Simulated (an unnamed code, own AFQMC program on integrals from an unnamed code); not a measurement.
# GeHO (quartet): quantum Monte Carlo beside coupled cluster at angle O2–Ge1–H3 = 70.9°, cc-pVDZ, part 2 of 2

unnamed code, Gaussian basis, and an in-house AFQMC program on its integrals; all values are calculated; cc-pVDZ, frozen cores.

## 9. CCSDT(Q) on UHF

Input file in.yaml:

```yaml
crystal:
  periodic: [false, false, false]
  atoms:
    - {symbol: Ge, position_ang: [0.000000, -0.160728, 0.296470]}
    - {symbol: O, position_ang: [0.000000, 0.642053, -1.375919]}
    - {symbol: H, position_ang: [0.000000, 1.391726, 0.474502]}
basis:
  gaussian: {orbitals: cc-pVDZ}
magnetization: {spin_polarized: true, initial_magnetization: 3}
correlation: {method: ccsdt_q, electrons: outside_noble_gas}
```

Run with:

```console
> dft run in.yaml --threads 1 --pin off --events-out ev --progress --plain --max-ram 1382MiB
```

The log of the run, cut to the lines that bear on the results:

```text
Functional definition: HF
  name "HF"
  cite "Fock, Z. Phys. 61, 126 (1930) doi:10.1007/BF01340294"
  parent pbe
[...]
875 factors; integrals over basis functions are off by at most 1.5e-7 eV
[...]
mean field -58521.72389865 eV, -2150.6336858263 hartree, gradient 2.7e-6 eV, S^2 3.775871; 18 other end points of the search recorded, 0 dependent functions left out
determinant -58521.72389865 eV, -2150.6336858263 hartree, with singles and doubles -58528.06366339 eV, -2150.8666678832 hartree
determinant -58521.60711368 eV, -2150.6293940577 hartree, with singles and doubles -58528.03355468 eV, -2150.8655614085 hartree
determinant -58520.38588662 eV, -2150.5845147910 hartree, with singles and doubles -58526.86215027 eV, -2150.8225130904 hartree
determinant -58520.02209784 eV, -2150.5711457999 hartree, with singles and doubles -58525.99744539 eV, -2150.7907357722 hartree
[...]
determinant -58518.32483589 eV, -2150.5087725738 hartree, with singles and doubles -58524.94173793 eV, -2150.7519392387 hartree
determinant -58521.72389865 eV, -2150.6336858263 hartree, with singles and doubles -58528.07614150 eV, -2150.8671264452 hartree
determinant -58521.60711368 eV, -2150.6293940577 hartree, with singles and doubles -58528.03844551 eV, -2150.8657411431 hartree
15 core orbitals not correlated: weight in the atoms' cores, before any rotation towards them, 0.994 or more for the frozen orbitals, at most 0.005 for the correlated occupied ones
reference -58521.72389865 eV, -2150.6336858263 hartree; 7, 4 occupied and 24, 27 virtual orbitals, 875 factors
second order -5.59587226 eV of doubles, -0.00000000 eV of singles
cycle   1  -5.99574199 eV  change   -4.0e-1 eV  update   9.2e-2
[...]
cycle  29  -6.57078586 eV  change    1.2e-6 eV  update   6.5e-7
perturbative correction -0.02110113 eV, -0.0007754522 hartree
Total energy: -58528.31578564 eV, -2150.8759332050 hartree
```

Wall time 28 s (1 thread of Arm Neoverse V2, shared host); peak memory 0.26 GiB.

From the report: ⟨S²⟩ of the determinant 3.776 (pure quartet: 3.75); correlation -6.5919 eV; T1 0.045; largest double amplitude 0.05.

## 10. Phaseless AFQMC, CISD trial on UHF

It reads the integrals that the CCSD(T) run on this determinant wrote.

Run with:

```console
> afqmc ham --method phaseless --trial cisd --walkers 60 --populations 1 --least-time 40 --time-step 0.005 --steps-per-block 50 --equilibration-blocks 28 --max-blocks 300 --target-error 0.0004 --factor-cut 1e-05 --start spin_pure --seed 5850 --release-times 0.24,0.51,0.99,1.62,2.4 --release-step 0.03 --release-every 4 --taylor-order 6
```

The log of the run:

```text
orbitals 31  electrons 7 4  factors 238 of 500
reference energy -2150.63367661 Eh
CCSD correlation -0.23344030 Eh in 16 cycles, weight of the determinant in the CISD state 0.8755
energy of the start -2150.866231 Eh
 block  time / (1/Eh)  mean weight  energy / Eh
     1     0.250  0.9984  -2150.864795
     2     0.500  1.0005  -2150.869773
     3     0.750  1.0018  -2150.867826
     4     1.000  0.9996  -2150.869147
     5     1.250  0.9984  -2150.868705
     6     1.500  0.9976  -2150.870291
     7     1.750  1.0011  -2150.872883
     8     2.000  0.9986  -2150.870761
     9     2.250  0.9967  -2150.869622
    10     2.500  0.9997  -2150.871965
    17     4.250  0.9999  -2150.873830
    25     6.250  1.0006  -2150.872121
    33     8.250  1.0016  -2150.872134
    41    10.250  0.9999  -2150.875383
    49    12.250  1.0014  -2150.877417
    57    14.250  1.0007  -2150.876144
    65    16.250  0.9993  -2150.875374
    73    18.250  0.9992  -2150.874274
    81    20.250  1.0009  -2150.876416
    89    22.250  0.9984  -2150.867849
    97    24.250  0.9995  -2150.874699
   105    26.250  1.0011  -2150.879766
   113    28.250  0.9996  -2150.874169
   121    30.250  1.0013  -2150.875849
   129    32.250  1.0002  -2150.873853
   137    34.250  0.9989  -2150.878255
   145    36.250  1.0000  -2150.869243
   153    38.250  1.0004  -2150.876509
   161    40.250  1.0003  -2150.870429
   169    42.250  1.0012  -2150.878457
   177    44.250  1.0017  -2150.878330
   185    46.250  1.0001  -2150.877355
   193    48.250  0.9971  -2150.876216
   201    50.250  1.0019  -2150.873057
   209    52.250  1.0022  -2150.875158
   217    54.250  1.0016  -2150.873915
   225    56.250  0.9993  -2150.879531
   233    58.250  0.9988  -2150.874805
   241    60.250  1.0010  -2150.876602
   249    62.250  1.0015  -2150.869198
   257    64.250  1.0017  -2150.870433
   265    66.250  1.0015  -2150.873465
   273    68.250  1.0014  -2150.876881
   281    70.250  1.0010  -2150.879965
   289    72.250  0.9998  -2150.869286
   297    74.250  1.0003  -2150.871209
   305    76.250  0.9985  -2150.867477
   313    78.250  0.9993  -2150.876775
   321    80.250  1.0014  -2150.877064
blocks merged  error / Eh  count
     1  0.000326  300
     2  0.000376  150
     4  0.000439  75
     8  0.000509  37
    16  0.000540  18
    32  0.000617  9
released: time / (1/Eh)  energy / Eh  error  mean overlap
  0.24  -2150.875348  0.000536  1.0030
  0.51  -2150.875784  0.000496  1.0084
  0.99  -2150.875134  0.000532  1.0138
  1.62  -2150.875819  0.000718  1.0035
  2.40  -2150.874653  0.001092  1.0415
energy -2150.875040 +/- 0.000540 Eh
```

Hardware: 1 thread of Arm Neoverse V2, shared host.

Energy -58528.2915 ± 0.0147 eV. Caveats: constraint bias not in the error.

## 11. Phaseless AFQMC, single-determinant trial on UHF

It reads the integrals that the CCSD(T) run on this determinant wrote.

Run with:

```console
> afqmc ham --method phaseless --trial hf --walkers 120 --populations 1 --least-time 40 --time-step 0.005 --steps-per-block 20 --equilibration-blocks 112 --max-blocks 600 --target-error 0.0012000000000000001 --factor-cut 1e-05 --start spin_pure --seed 4439 --taylor-order 6
```

The log of the run:

```text
orbitals 31  electrons 7 4  factors 238 of 500
reference energy -2150.63367661 Eh
CCSD correlation -0.23344030 Eh in 16 cycles, weight of the determinant in the CISD state 0.8755
energy of the start -2150.634470 Eh
 block  time / (1/Eh)  mean weight  energy / Eh
     1     0.100  1.0016  -2150.700630
     2     0.200  1.0015  -2150.741787
     3     0.300  0.9996  -2150.772161
     4     0.400  1.0014  -2150.794990
     5     0.500  1.0016  -2150.811517
     6     0.600  0.9999  -2150.811268
     7     0.700  0.9975  -2150.809626
     8     0.800  1.0026  -2150.838647
     9     0.900  0.9986  -2150.837680
    10     1.000  1.0002  -2150.842222
    18     1.800  0.9981  -2150.880642
    35     3.500  0.9989  -2150.870365
    52     5.200  1.0020  -2150.879042
    69     6.900  0.9987  -2150.873815
    86     8.600  0.9992  -2150.852741
   103    10.300  0.9996  -2150.846671
   120    12.000  0.9983  -2150.882428
   137    13.700  0.9995  -2150.854753
   154    15.400  1.0016  -2150.868435
   171    17.100  0.9981  -2150.862190
   188    18.800  1.0006  -2150.843553
   205    20.500  0.9999  -2150.860221
   222    22.200  1.0018  -2150.866710
   239    23.900  1.0013  -2150.856617
   256    25.600  1.0016  -2150.910412
   273    27.300  0.9998  -2150.873159
   290    29.000  0.9999  -2150.883761
   307    30.700  1.0003  -2150.879003
   324    32.400  1.0022  -2150.906987
   341    34.100  0.9994  -2150.894450
   358    35.800  1.0008  -2150.867035
   375    37.500  0.9962  -2150.863726
   392    39.200  1.0001  -2150.881910
   409    40.900  1.0019  -2150.862227
   426    42.600  0.9996  -2150.898052
   443    44.300  1.0024  -2150.880158
   460    46.000  0.9987  -2150.880133
   477    47.700  0.9994  -2150.848646
   494    49.400  1.0004  -2150.878083
   511    51.100  1.0012  -2150.894233
   528    52.800  1.0011  -2150.883425
   545    54.500  0.9997  -2150.871067
   562    56.200  0.9990  -2150.849125
   579    57.900  0.9984  -2150.871318
   596    59.600  0.9953  -2150.888552
   613    61.300  0.9979  -2150.846280
   630    63.000  1.0001  -2150.868490
   647    64.700  1.0013  -2150.890015
   664    66.400  1.0006  -2150.871830
   681    68.100  1.0012  -2150.846499
   698    69.800  1.0006  -2150.874832
blocks merged  error / Eh  count
     1  0.000834  600
     2  0.001086  300
     4  0.001352  150
     8  0.001650  75
    16  0.002020  37
    32  0.002110  18
    64  0.002498  9
energy -2150.868661 +/- 0.002110 Eh
```

Hardware: 1 thread of Arm Neoverse V2, shared host.

Energy -58528.1179 ± 0.0574 eV. Caveats: constraint bias not in the error; error above the target.

## 12. Free-projection AFQMC, CISD trial on UHF

It reads the integrals that the CCSD(T) run on this determinant wrote.

Run with:

```console
> afqmc ham --method free --trial cisd --walkers 60 --time-step 0.03 --max-blocks 80 --target-error 0.0004 --factor-cut 1e-05 --seed 4317 --times 0,0.21,0.42,0.81,1.2,1.8,2.4,3 --taylor-order 8
```

The log of the run:

```text
orbitals 31  electrons 7 4  factors 238 of 500
reference energy -2150.63367661 Eh
CCSD correlation -0.23344030 Eh in 16 cycles, weight of the determinant in the CISD state 0.8755
repeat  energy at the last time / Eh  error
    10  -2150.874669  0.002056
    20  -2150.874992  0.001221
    30  -2150.874934  0.000922
    40  -2150.875262  0.000835
    50  -2150.875345  0.000716
    60  -2150.875779  0.000732
    70  -2150.875878  0.000671
    80  -2150.875711  0.000659
time / (1/Eh)  energy / Eh  error  mean overlap
  0.00  -2150.867038  0.000225  1.1433
  0.21  -2150.870785  0.000272  1.1440
  0.42  -2150.872146  0.000257  1.1494
  0.81  -2150.873944  0.000336  1.1405
  1.20  -2150.874930  0.000360  1.1297
  1.80  -2150.875293  0.000388  1.1146
  2.40  -2150.875381  0.000499  1.1076
  3.00  -2150.875711  0.000659  1.1118
energy -2150.875711 +/- 0.000659 Eh
```

Hardware: 1 thread of Arm Neoverse V2, shared host.

Energy -58528.3097 ± 0.0179 eV. Caveats: remainder of the start not in the error; error above the target.

## 13. AFQMC on the ladder

On the UHF determinant, counted from CCSD(T) (a yardstick, not exact):

| level | energy (eV) | from CCSD(T) (meV) | statistical error (meV) |
| --- | --- | --- | --- |
| HF | -58521.7236 | +6532.4 |  |
| MP2 | -58527.3195 | +936.5 |  |
| CCSD | -58528.0759 | +180.2 |  |
| CCSD(T) | -58528.2560 | 0.0 |  |
| Phaseless AFQMC, CISD trial, step 0.005, 60 walkers | -58528.2915 | -35.4 | 14.7 |
| Phaseless AFQMC, single-determinant trial, step 0.005, 120 walkers | -58528.1179 | +138.1 | 57.4 |
| Free-projection AFQMC, CISD trial, step 0.03, 60 walkers | -58528.3097 | -53.7 | 17.9 |

The functionals' totals stand on their own zeros and serve differences with other points: PBE -58564.740 eV; r2SCAN -58574.242 eV; PBE0 -58566.109 eV; B3LYP -58576.683 eV; wB97M-V -58571.528 eV; B2PLYP -58562.255 eV.

## 14. What came out

The summary covers parts 1 to 2.

| quantity | value |
| --- | --- |
| Phaseless AFQMC, CISD trial on UHF from CCSD(T) | -35.4 ± 14.7 meV |
| Phaseless AFQMC, single-determinant trial on UHF from CCSD(T) | +138.1 ± 57.4 meV |
| Free-projection AFQMC, CISD trial on UHF from CCSD(T) | -53.7 ± 17.9 meV |

In words: On UHF the phaseless walk with the CISD trial lies -35.4 meV from CCSD(T), within three error bars. Free projection has no constraint; at the last time it gives -53.7 ± 17.9 meV, and from a start that isn't spin pure other spins can mix in. Error bars are statistical and leave out the constraint, the time step and what remains of the start.
